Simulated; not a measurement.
# MnAs (P6_3/mmc): which electronic and magnetic state is lowest

Aim: start MnAs (P6_3/mmc) from several magnetic orders or shell fillings at one geometry and see which ends lowest.

The COD entry's cell or inner coordinates are ideal or old and differ from later refinements, so a difference from it is no clean test against experiment.

Program: an electronic-structure code. Level of theory: DFT LDA, scalar-relativistic, plane waves, PAW. These are calculated values, not measurements.

## Step 1: Starting point

Symmetry: P6_3/mmc, No. 194, hexagonal system. The conventional cell has a = 3.710 Å, b = 3.710 Å, c = 5.691 Å, α = 90.00°, β = 90.00°, γ = 120.00°. Mn (site symmetry -3m) is surrounded by 6 As at 2.57 Å and 2 Mn at 2.85 Å. As (site symmetry -6m2) has 6 Mn at 2.57 Å as nearest neighbours.

As a file:

```cif
data_structure
_symmetry_space_group_name_H-M 'P 1'
_symmetry_Int_Tables_number 1
_cell_length_a 3.7100
_cell_length_b 3.7100
_cell_length_c 5.6910
_cell_angle_alpha 90.000
_cell_angle_beta 90.000
_cell_angle_gamma 120.000
_cell_volume 67.84
loop_
_atom_site_label
_atom_site_type_symbol
_atom_site_fract_x
_atom_site_fract_y
_atom_site_fract_z
_atom_site_occupancy
Mn1 Mn 0.00000 0.00000 0.00000 1
Mn2 Mn 0.00000 0.00000 0.50000 1
As1 As 0.33333 0.66667 0.25000 1
As2 As 0.66667 0.33333 0.75000 1
```

The cell is the deposited one, not relaxed. At LDA, an earlier run found -13.92 GPa for this cell of 16.959 Å³/atom (10×10×6 mesh), no gap, moments in the atoms' spheres Mn 2.96; As -0.11 μB. The cell is stretched at this level.

## Step 2: No spin polarisation

The input, input.yaml:

```yaml
crystal:
  lattice:
    - [3.7099982394, 1.0e-10, 0.0]
    - [-1.8549991197, 3.2129527233, 0.0]
    - [0.0, 0.0, 5.6910001211]
  atoms:
    - { symbol: Mn, position: [0.0, 0.0, 0.0] }
    - { symbol: Mn, position: [0.0, 0.0, 0.5] }
    - { symbol: As, position: [0.3333333333, 0.6666666667, 0.25] }
    - { symbol: As, position: [0.6666666667, 0.3333333333, 0.75] }
basis:
  ecutwfc: 420
  ecutrho_ratio: 4
kpoints:
  mp_grid: { grid: [10, 10, 6] }
hamiltonian:
  xc: lda
scf:
  occupations: { method: gaussian, width: 0.05 }
output:
  forces: true
  stress: true
  eigenvalues: true
```

Command:

```console
$ dft run input.yaml --threads 4 --pin off --max-ram 9216MiB --backend cpu --events-out ev --progress --plain --runs-dir out
```

Standard output (excerpt; [...] marks lines left out):

```text
Warning: RAYON_NUM_THREADS=4 ignored (pool sized by the plan → 4); use --threads N
[...]
Pseudopotentials: kind: paw
Pseudopotential: Mn, paw, valence charge 15, recommended cutoff 420 eV (normal), Mn.paw
Pseudopotential: As, paw, valence charge 15, recommended cutoff 420 eV (normal), As.paw
Functional definition: SPW92
[...]
Crystal: 4 atoms, lattice volume = 67.837 Å³
Basis set: ecut = 420 eV, 1339 PW (Γ)
Bands: 36, of which v1, the nominal top of the filled ones, is band 30 counted from 1 (29 counted from 0)
Symmetry: 24 space group operations
Space group: P63/mmc (ITA 194), of the structure as read, at distance tolerance 4.1e-5 Å
k-points: 56 of 600
[...]
SCF iter   1: F=—  HF=-17228.767157 eV  |F-HF|=—  |Δ(HF+E_count)|=         —  Δρ=6.89e-3  dr2=1.12e-2  ethr=1.77e-3  ⟨swp⟩=4.9  Hψ=6491  notcnv=0
[...]
SCF iter   8: F=-17228.763861 eV  HF=-17228.763861 eV  |F-HF|=1.41e-9  |Δ(HF+E_count)|=   3.67e-9  Δρ=3.47e-6  dr2=1.07e-8  ethr=1.67e-10  ⟨swp⟩=5.5  Hψ=6370  notcnv=0
[...]
SCF converged after 8 iterations
Free energy (F): -17228.763861 eV
[...]
E sigma→0 (E₀):  -17228.755648 eV
Entropy (-TS):   -0.016426 eV (-4.106 meV/atom)
Fermi energy:    12.421696 eV
[...]
--- Forces (eV/Å), atoms counted from 1 ---
  atom   1  Mn    -0.00000000    -0.00000000     0.00000000
  atom   2  Mn     0.00000000     0.00000000     0.00000000
  atom   3  As    -0.00000000    -0.00000000     0.00000000
  atom   4  As    -0.00000000     0.00000000    -0.00000000
[...]
--- Stress (GPa, compression-positive) ---
      -26.361031       0.000000       0.000000
        0.000000     -26.361031       0.000000
       -0.000000       0.000000     -29.710729
  P = ⅓ Tr σ = -27.4776 GPa (-274.776 kbar)
--- Band table (eV; the first three rows and the last of 56) ---
[...]
```

Wall time 2 s (4 threads of Arm Neoverse V1, shared host); peak memory 0.43 GiB.

This gives: volume 16.959 Å³/atom, pressure -27.48 GPa, metallic.

## Step 3: Antiferromagnetic in the cell, signs +-

input.yaml: that of step 2 with these lines changed.

```diff
@@ -6,4 +6,4 @@
   atoms:
-    - { symbol: Mn, position: [0.0, 0.0, 0.0] }
-    - { symbol: Mn, position: [0.0, 0.0, 0.5] }
+    - { symbol: Mn, position: [0.0, 0.0, 0.0], spin: 3.5 }
+    - { symbol: Mn, position: [0.0, 0.0, 0.5], spin: -3.5 }
     - { symbol: As, position: [0.3333333333, 0.6666666667, 0.25] }
@@ -23 +23,8 @@
   eigenvalues: true
+  populations: true
+  write_density: true
+  write_potential: true
+  elf: true
+  volumetric_format: npy
+magnetization:
+  spin_polarized: true
```

Command:

```console
$ dft run input.yaml --threads 4 --pin off --max-ram 9216MiB --backend cpu --events-out ev --progress --plain --runs-dir out
```

Standard output (excerpt; [...] marks lines left out):

```text
Warning: RAYON_NUM_THREADS=4 ignored (pool sized by the plan → 4); use --threads N
[...]
[... 4 set-up lines as earlier in the session ...]
[...]
Crystal: 4 atoms, lattice volume = 67.837 Å³
Basis set: ecut = 420 eV, 1339 PW (Γ)
Bands: 41, of which v1, the nominal top of the filled ones, is band 30 counted from 1 (29 counted from 0)
Symmetry: 12 space group operations
Space group: P-3m1 (ITA 164), of the structure as read, at distance tolerance 4.1e-5 Å
Magnetic group: BNS 194.269 (UNI 1499), of the structure as read, at distance tolerance 4.1e-5 Å
k-points: 72 of 600
[...]
Starting moments: Σ|m| = 7 μB on 2 of 4 sites
Starting magnetic order: altermagnet, g-wave, bulk spin-momentum locking; spin-degenerate planes through Γ normal to [0 0 1], [1 -1 0], [1 2 0], [2 1 0] of the run's lattice
[...]
WARN: an SCF from ferromagnetic starting moments (-3.50, -3.50, 0.00, 0.00 Bohr magnetons, atom by atom) was not made, by what the run has read of turns of its moments that order reads lower: the deck asks for what bars it, or types moments that do (magnetization.spin_polarized, in the [...]
Per-site moments (μB) at R_I (Å): [(2.8032395457254697, 1.0607144244362465), (-2.8032577751578627, 1.0607144244362465), (-1.4774557756260173e-6, 1.0607144244362465), (-1.4774557757688074e-6, 1.0607144244362465)]
Free energy (F): -17229.862193 eV
[...]
E sigma→0 (E₀):  -17229.859822 eV
Entropy (-TS):   -0.004741 eV (-1.185 meV/atom)
Fermi energy:    12.700259 eV
[...]
--- Forces (eV/Å), atoms counted from 1 ---
  atom   1  Mn     0.00000000    -0.00000000     0.00000000
  atom   2  Mn     0.00000000    -0.00000000     0.00000000
  atom   3  As    -0.00000000    -0.00000000     0.00001064
  atom   4  As     0.00000000     0.00000000    -0.00001064
[...]
--- Stress (GPa, compression-positive) ---
      -15.893404       0.000000      -0.000000
        0.000000     -15.893404       0.000000
       -0.000000       0.000000     -15.452444
  P = ⅓ Tr σ = -15.7464 GPa (-157.464 kbar)
--- Band table (eV; the first three rows and the last of 144) ---
[...]
--- Löwdin populations: 4 sites ---
  site symbol       q [e]    m [muB]
     0     Mn     14.3665     2.9865
     1     Mn     14.3666    -2.9865
     2     As     15.4837    -0.0000
     3     As     15.4837    -0.0000
  spilling = 0.004991 (of n_electrons = 60.000000)
```

Caution: the run may have ended on a state that is not the lowest.

It took 12 s on 4 threads of Arm Neoverse V1, shared host; peak memory 0.61 GiB.

Result: volume 16.959 Å³/atom, pressure -15.75 GPa, no gap, moments in the atoms' spheres Mn 2.80, -2.80 μB.

Spin moments on the atoms, as numbers (put along z; the direction is arbitrary without spin–orbit coupling):

| atom | x (μB) | y (μB) | z (μB) |
| --- | --- | --- | --- |
| Mn1 | 0.00 | 0.00 | 2.80 |
| Mn2 | 0.00 | 0.00 | -2.80 |

Density in a lattice plane of the grid's cell (edges 3.71 and 5.69 Å, at 0.000 of the third edge), which holds Mn.

Ten even steps from '0' (0.14 e/Å³) to '9' (28.47 e/Å³):
```
6420000000000024
1100000000000001
0000000000000000
0000000000000000
0000000000000000
0000000000000000
0000000000000000
1100000000000001
6420000000000024
9620000000000026
6420000000000024
1100000000000001
0000000000000000
0000000000000000
0000000000000000
0000000000000000
0000000000000000
1100000000000001
6420000000000024
9730000000000037
```
Columns run along the first of these edges and rows up along the second, over one cell in 16 and 20 even steps from the bottom left corner. Atoms in the plane (fractional): Mn at (0.00, 0.00), Mn at (0.00, 0.50).

ELF in the same plane.

Ten even steps from '0' (0.15) to '9' (0.90):
```
8852001121100258
5420013333310024
0000134555431000
0002355555553200
1123455555554321
0002355555553200
0000134555431000
5420013333310024
9852001111100258
9963000111000369
9852001111100258
5420013333310024
0000134555431000
0002355555553200
1123455555554321
0002355555553200
0000134555431000
5420013333310024
8852001121100258
9963000111000369
```
Columns run along the first of these edges and rows up along the second, over one cell in 16 and 20 even steps from the bottom left corner. Atoms in the plane (fractional): Mn at (0.00, 0.00), Mn at (0.00, 0.50).

Both are smooth fields of the valence electrons: close to the nuclei they are not physical.

Spin density (up less down) in a lattice plane of the grid's cell (edges 3.71 and 5.69 Å, at 0.000 of the third edge), which holds Mn.

Ten even steps from '0' (-5.54 e/Å³) to '9' (5.91 e/Å³):
```
7755444444444557
5554444444444455
5544444444444445
4444444444444444
4444444444444444
4444444444444444
4444444444444444
3444444444444444
1234444444444432
0134444444444431
1234444444444432
3444444444444444
4444444444444444
4444444444444444
4444444444444444
4444444444444444
5544444444444445
5554444444444455
7755444444444557
9865444444444568
```
Columns run along the first of these edges and rows up along the second, over one cell in 16 and 20 even steps from the bottom left corner. Atoms in the plane (fractional): Mn at (0.00, 0.00), Mn at (0.00, 0.50).

Maxima of ELF outside the ion cores: 0.69 on the As–Mn line, 1.0 Å from As; 0.69 beside As, off the lines to its neighbours, 1.0 Å from As.

ELF in the plane through atom 1 (Mn) and two of its nearest As neighbours, 7.2 Å on a side, that atom in the middle and its first bond to the right.

Values, 10 rows by 13 columns:
```
0.60 0.64 0.55 0.18 0.19 0.55 0.60 0.57 0.37 0.21 0.21 0.21 0.22
0.64 0.60 0.46 0.20 0.47 0.61 0.21 0.45 0.64 0.20 0.76 0.73 0.18
0.17 0.25 0.15 0.10 0.38 0.63 0.48 0.60 0.55 0.16 0.47 0.44 0.17
0.23 0.53 0.53 0.39 0.23 0.32 0.38 0.35 0.24 0.40 0.56 0.54 0.33
0.61 0.49 0.30 0.66 0.37 0.36 0.74 0.35 0.35 0.64 0.32 0.49 0.58
0.58 0.49 0.32 0.64 0.35 0.35 0.74 0.36 0.37 0.66 0.30 0.49 0.61
0.33 0.54 0.56 0.40 0.24 0.35 0.38 0.32 0.23 0.39 0.53 0.53 0.23
0.17 0.44 0.47 0.16 0.55 0.60 0.48 0.63 0.38 0.10 0.15 0.25 0.17
0.18 0.73 0.76 0.20 0.64 0.45 0.21 0.61 0.47 0.20 0.46 0.60 0.64
0.22 0.21 0.21 0.21 0.37 0.57 0.60 0.55 0.19 0.18 0.55 0.64 0.60
```
Atoms in the plane (Å from the middle): As (2.6, 0.0), As (0.1, 2.6), Mn (2.7, 2.6), As (-0.1, -2.6), As (-2.6, 0.0), Mn (0.0, 0.0), Mn (-2.7, -2.6).

## Step 4: Small parallel starting moments

input.yaml: that of step 3 with these lines changed.

```diff
@@ -6,4 +6,4 @@
   atoms:
-    - { symbol: Mn, position: [0.0, 0.0, 0.0], spin: 3.5 }
-    - { symbol: Mn, position: [0.0, 0.0, 0.5], spin: -3.5 }
+    - { symbol: Mn, position: [0.0, 0.0, 0.0], spin: 0.5 }
+    - { symbol: Mn, position: [0.0, 0.0, 0.5], spin: 0.5 }
     - { symbol: As, position: [0.3333333333, 0.6666666667, 0.25] }
@@ -24,6 +24,2 @@
   populations: true
-  write_density: true
-  write_potential: true
-  elf: true
-  volumetric_format: npy
 magnetization:
```

Command:

```console
$ dft run input.yaml --threads 4 --pin off --max-ram 9216MiB --backend cpu --events-out ev --progress --plain --runs-dir out
```

Standard output:

```text
Warning: RAYON_NUM_THREADS=4 ignored (pool sized by the plan → 4); use --threads N
Engine: dft, aarch64-unknown-linux-gnu
[... 4 set-up lines as earlier in the session ...]
  exchange = slater_x
  correlation = pw_c
Crystal: 4 atoms, lattice volume = 67.837 Å³
Basis set: ecut = 420 eV, 1339 PW (Γ)
Bands: 37, of which v1, the nominal top of the filled ones, is band 30 counted from 1 (29 counted from 0)
[... 2 set-up lines as earlier in the session ...]
Magnetic group: BNS 194.263 (UNI 1493), of the structure as read, at distance tolerance 4.1e-5 Å
k-points: 56 of 600
Non-local potential: Mn, projectors of the file, l = 0: 3, l = 1: 2, l = 2: 3, l = 3: 1
Non-local potential: As, projectors of the file, l = 0: 2, l = 1: 2, l = 2: 3, l = 3: 1
PAW form: soft (Blöchl's): semilocal exchange-correlation on the pseudo side does not see the compensation charge
PAW frozen core: Mn, regenerated for the run's functional, and the local potential with it (the file was generated under x = pbe(κ = 0.804, μ = 0.2195149727645171), c = pbe(β = 0.06672455060314922))
PAW frozen core: As, regenerated for the run's functional, and the local potential with it (the file was generated under x = pbe(κ = 0.804, μ = 0.2195149727645171), c = pbe(β = 0.06672455060314922))
PAW one-centre angular grid: Mn, 590 points (default); XC on 64 Gauss nodes
PAW one-centre angular grid: As, 590 points (default); XC on 64 Gauss nodes
Initial density: superposition of atomic densities (chi_scale 0.1, normalization cell)
Starting moments: Σ|m| = 1 μB on 2 of 4 sites
Initial wavefunctions: pseudopotential atomic-orbital guess
Functional: x = slater, c = lda
iter 1 solved again at ethr=1.33e-3 eV; its pass at ethr=3.10e-3 eV (dr2=8.01e-1 eV) is discarded
SCF iter   1: F=—  HF=-17231.348426 eV  |F-HF|=—  |Δ(HF+E_count)|=         —  Δρ=1.72e-1 (↑1.44e-1 ↓1.72e-1)  dr2=8.06e-1  dr2_m=1.55e1  M=5.949 μB ∫|m|=6.203 μB  β_m=0.30  ethr=1.33e-3  ⟨swp⟩=1.0  Hψ=18349  notcnv=0
Mixer restart at iter 1: flushing history
preconditioner: auto → Kerker (q_TF=auto, 2.673 Å⁻¹)  [metal: Δε(μ)=0.019 eV  Ē_g=6.313 eV  σ=0.050 eV  W_gap=0.21  n_scr=22 (ndim 8)  ℏωp=22.1 eV  f_vac=0.000  D(μ)=3.61/eV (n_scr^D=34)]
spin=Collinear: Kerker preconditioning applied to the charge; magnetization (m = ρ↑ − ρ↓) channel mixes plain (no charge-response kernel on spin).
SCF iter   2: F=—  HF=-17229.857012 eV  |F-HF|=—  |Δ(HF+E_count)|=    1.49e0  Δρ=1.20e-1 (↑1.20e-1 ↓1.15e-1)  dr2=2.72e-1  dr2_m=8.51e0  M=5.962 μB ∫|m|=6.328 μB  β_m=0.65  ethr=1.33e-3  ⟨swp⟩=2.0  Hψ=5566  notcnv=0  defer=1
SCF iter   3: F=—  HF=-17230.387889 eV  |F-HF|=—  |Δ(HF+E_count)|=         —  Δρ=3.49e-2 (↑3.49e-2 ↓1.05e-2)  dr2=6.47e-1  dr2_m=1.19e-1  M=5.657 μB ∫|m|=6.219 μB  β_m=0.65  ethr=4.53e-4  ⟨swp⟩=3.5  Hψ=10248  notcnv=0  defer=13
Mixer restart at iter 3: flushing history
SCF iter   4: F=—  HF=-17230.116119 eV  |F-HF|=—  |Δ(HF+E_count)|=   2.72e-1  Δρ=2.48e-2 (↑2.48e-2 ↓3.48e-3)  dr2=4.76e-1  dr2_m=7.91e-2  M=5.952 μB ∫|m|=6.593 μB  β_m=0.53  ethr=4.53e-4  ⟨swp⟩=3.8  Hψ=9820  notcnv=0  defer=89
SCF iter   5: F=—  HF=-17229.992060 eV  |F-HF|=—  |Δ(HF+E_count)|=   1.24e-1  Δρ=3.17e-3 (↑3.17e-3 ↓2.72e-3)  dr2=3.32e-2  dr2_m=1.67e-3  M=5.862 μB ∫|m|=6.481 μB  β_m=0.76  ethr=4.53e-4  ⟨swp⟩=2.9  Hψ=8968  notcnv=0  defer=92
SCF iter   6: F=—  HF=-17229.982597 eV  |F-HF|=—  |Δ(HF+E_count)|=   9.46e-3  Δρ=1.63e-3 (↑1.41e-3 ↓1.63e-3)  dr2=6.24e-3  dr2_m=2.92e-5  M=5.906 μB ∫|m|=6.528 μB  β_m=0.88  ethr=5.54e-5  ⟨swp⟩=2.0  Hψ=6347  notcnv=0  defer=95
SCF iter   7: F=—  HF=-17229.985097 eV  |F-HF|=—  |Δ(HF+E_count)|=   2.50e-3  Δρ=1.63e-3 (↑1.63e-3 ↓5.93e-4)  dr2=8.18e-4  dr2_m=7.04e-4  M=5.933 μB ∫|m|=6.557 μB  β_m=0.94  ethr=1.04e-5  ⟨swp⟩=2.0  Hψ=6064  notcnv=0  defer=95
SCF iter   8: F=—  HF=-17229.985033 eV  |F-HF|=—  |Δ(HF+E_count)|=   6.42e-5  Δρ=1.14e-3 (↑1.14e-3 ↓3.56e-4)  dr2=1.20e-3  dr2_m=1.01e-4  M=5.936 μB ∫|m|=6.562 μB  β_m=0.97  ethr=1.36e-6  ⟨swp⟩=2.2  Hψ=6493  notcnv=0  defer=95
SCF iter   9: F=—  HF=-17229.984875 eV  |F-HF|=—  |Δ(HF+E_count)|=   1.58e-4  Δρ=1.12e-4 (↑1.12e-4 ↓8.37e-5)  dr2=2.33e-5  dr2_m=2.03e-7  M=5.931 μB ∫|m|=6.556 μB  β_m=0.91  ethr=1.36e-6  ⟨swp⟩=3.0  Hψ=7954  notcnv=0  defer=95
SCF iter  10: F=—  HF=-17229.984873 eV  |F-HF|=—  |Δ(HF+E_count)|=   1.41e-6  Δρ=5.59e-5 (↑5.59e-5 ↓4.90e-5)  dr2=1.44e-6  dr2_m=1.47e-6  M=5.929 μB ∫|m|=6.554 μB  β_m=0.92  ethr=3.89e-8  ⟨swp⟩=2.0  Hψ=6709  notcnv=0  defer=93
SCF iter  11: F=—  HF=-17229.984872 eV  |F-HF|=—  |Δ(HF+E_count)|=   6.89e-7  Δρ=2.08e-5 (↑5.58e-6 ↓2.08e-5)  dr2=5.32e-7  dr2_m=5.84e-8  M=5.929 μB ∫|m|=6.554 μB  β_m=0.96  ethr=2.40e-9  ⟨swp⟩=2.0  Hψ=6358  notcnv=0  defer=93
SCF iter  12: F=—  HF=-17229.984872 eV  |F-HF|=—  |Δ(HF+E_count)|=   3.53e-8  Δρ=3.87e-6 (↑3.87e-6 ↓2.18e-6)  dr2=2.11e-8  dr2_m=8.80e-10  M=5.929 μB ∫|m|=6.554 μB  β_m=0.98  ethr=8.87e-10  ⟨swp⟩=2.6  Hψ=6168  notcnv=0  defer=93
SCF iter  13: F=-17229.984872 eV  HF=-17229.984872 eV  |F-HF|=1.48e-8  |Δ(HF+E_count)|=   1.45e-9  Δρ=3.18e-6 (↑1.59e-6 ↓3.18e-6)  dr2=1.69e-8  dr2_m=5.18e-10  M=5.929 μB ∫|m|=6.554 μB  ethr=3.51e-11  ⟨swp⟩=4.8  Hψ=13805  notcnv=0
SCF 1 converged in 13 iterations: F = -17229.984872 eV  dr2 = 1.69e-8
SCF converged after 13 iterations
Magnetization: 5.9290 μB (32.9645 up, 27.0355 down)
Absolute magnetization: 6.5513 μB (∫|ρ↑−ρ↓|, with the PAW one-centre terms)
Spin contamination: 0.2035 ħ² per cell (⟨S²⟩ above its minimum at these occupations)
Per-site moments (μB) at R_I (Å): [(2.9577479365705597, 1.0607144244362465), (2.957747936570562, 1.0607144244362465), (-0.10600883188858395, 1.0607144244362465), (-0.10600883188858375, 1.0607144244362465)]
Free energy (F): -17229.984872 eV
Harris-Foulkes:  -17229.984872 eV  (|F-HF|=1.48e-8)
Internal energy: -17229.981102 eV  (E = F + TS)
E sigma→0 (E₀):  -17229.982987 eV
Entropy (-TS):   -0.003770 eV (-0.942 meV/atom)
Fermi energy:    12.823810 eV
--- Per-component energies (eV) ---
  E_band       = -931.237802
  E_kinetic    = 814.906468
  E_local      = -7154.482858  (includes V_loc(G=0)·N_el)
  E_nonlocal   = -829.784761
  E_hartree    = 3420.104777
  E_xc         = -381.786512
  E_vxc        = -447.291628  (∫ρ·V_xc dr)
  E_paw        = -5999.097421  (= ΣΔE_a)
  E_vpaw       = -154.803050  (= ΣTr[D̂ρ^β])
  E_aug_tail   = -0.000005  (compensation charges beyond the density's cutoff)
  E_ewald      = -7104.759156
  E_core_change = 4.918366  (= ΣΔE_core)
  E_smearing   = -0.003770  (= −TS)
  E_closure    = -0.000000  (closes the sum)
  Σ components = -17229.984872   (vs F -17229.984872, Δ=0.00e0)
--- Forces (eV/Å), atoms counted from 1 ---
  atom   1  Mn     0.00000000    -0.00000000     0.00000000
  atom   2  Mn     0.00000000    -0.00000000     0.00000000
  atom   3  As    -0.00000000    -0.00000000     0.00000000
  atom   4  As     0.00000000     0.00000000    -0.00000000
  max |Σ_I F_I| component: 2.31e-18 eV/Å
--- Stress (GPa, compression-positive) ---
      -13.002039       0.000000       0.000000
        0.000000     -13.002039       0.000000
        0.000000       0.000000     -15.761150
  P = ⅓ Tr σ = -13.9217 GPa (-139.217 kbar)
--- Band table (eV; the first three rows and the last of 112) ---
  k-point 0 ↑: bands = ["-67.2654", "-67.2563", "-36.4484", "-36.4484", "-36.4386", "-36.4386", "-36.2838", "-36.1824", "-22.9161", "-22.9161", "-22.9101", "-22.9101", "-22.9048", "-22.9038", "-22.9020", "-22.9020", "-22.9007", "-22.9007", "-0.3136", "2.1750", "6.4883", "8.8175", "8.8175", "9.6319", "10.2045", "10.2045", "10.3980", "10.3980", "11.2719", "11.2719", "12.6346", "13.4261", "13.4261", "14.3229", "15.7938", "15.7938", "16.6946"]
  k-point 1 ↑: bands = ["-67.2648", "-67.2569", "-36.4478", "-36.4478", "-36.4393", "-36.4393", "-36.2770", "-36.1893", "-22.9157", "-22.9157", "-22.9105", "-22.9105", "-22.9048", "-22.9038", "-22.9019", "-22.9019", "-22.9008", "-22.9008", "-0.2049", "1.8807", "6.9319", "8.8974", "8.8974", "9.6653", "10.2528", "10.2528", "10.2622", "10.2622", "11.1191", "11.1191", "12.4649", "13.6412", "13.7102", "13.7102", "15.7054", "15.7054", "16.9364"]
  k-point 2 ↑: bands = ["-67.2631", "-67.2585", "-36.4460", "-36.4460", "-36.4411", "-36.4411", "-36.2586", "-36.2079", "-22.9147", "-22.9147", "-22.9117", "-22.9117", "-22.9046", "-22.9040", "-22.9016", "-22.9016", "-22.9010", "-22.9010", "0.1146", "1.2568", "7.9616", "9.1295", "9.1295", "9.6284", "9.9077", "9.9077", "10.3904", "10.3904", "10.8483", "10.8483", "12.1087", "12.4992", "14.3180", "14.3180", "15.4263", "15.4263", "17.5672"]
  k-point 55 ↓: bands = ["-64.1295", "-64.1295", "-33.3570", "-33.3570", "-33.3553", "-33.3553", "-33.2886", "-33.2886", "-22.9341", "-22.9341", "-22.9336", "-22.9336", "-22.9250", "-22.9250", "-22.9227", "-22.9227", "-22.9218", "-22.9218", "2.0997", "2.0997", "7.9308", "7.9308", "8.7856", "8.7856", "10.7066", "10.7066", "13.0900", "13.0900", "13.4279", "13.4279", "13.8703", "13.8703", "14.2537", "14.2537", "16.7870", "16.7870", "19.0309"]
--- Löwdin populations: 4 sites ---
  site symbol       q [e]    m [muB]
     0     Mn     14.3453     3.1471
     1     Mn     14.3453     3.1471
     2     As     15.5071    -0.1850
     3     As     15.5071    -0.1850
  spilling = 0.004917 (of n_electrons = 60.000000)
```

Wall time 9 s (4 threads of Arm Neoverse V1, shared host); peak memory 0.53 GiB.

Read off: volume 16.959 Å³/atom, pressure -13.92 GPa, metallic, moments in the atoms' spheres Mn 2.96; As -0.11 μB.

The typed moments are small, but the first cycle already holds 5.9 μB per cell: the program filled the open shells as in the free atom, so this is no test of a weak start.

## Step 5: The magnetic starts side by side

Energies have the smearing extrapolated to zero.

| start | from the base state (meV/atom) | gap (eV) | pressure (GPa) | moments in spheres (μB) |
| --- | --- | --- | --- | --- |
| ferromagnetic | 0.0 | metal | -13.92 | Mn 2.96; As -0.11 |
| no spin polarisation | 306.8 | metal | -27.48 | none |
| antiferromagnetic in the cell, signs +- | 30.8 | metal | -15.75 | Mn 2.80, -2.80 |
| small parallel starting moments | 0.0 | metal | -13.92 | Mn 2.96; As -0.11 |

## Step 6: Results

```
             quantity                 value
lowest magnetic start         ferromagnetic
   next in this table  30.8 meV/atom higher
```

In words: The lowest state comes from the start «ferromagnetic», matched within 0.3 meV/atom by «small parallel starting moments»; the next lies 30.8 meV/atom higher. At this cell, forbidding spin polarisation costs 307 meV/atom. A non-hydrostatic stress of up to 1.8 GPa is left, since the cell's shape wasn't relaxed in this state. Only a few orders and starts were tried, so a lower state isn't excluded.
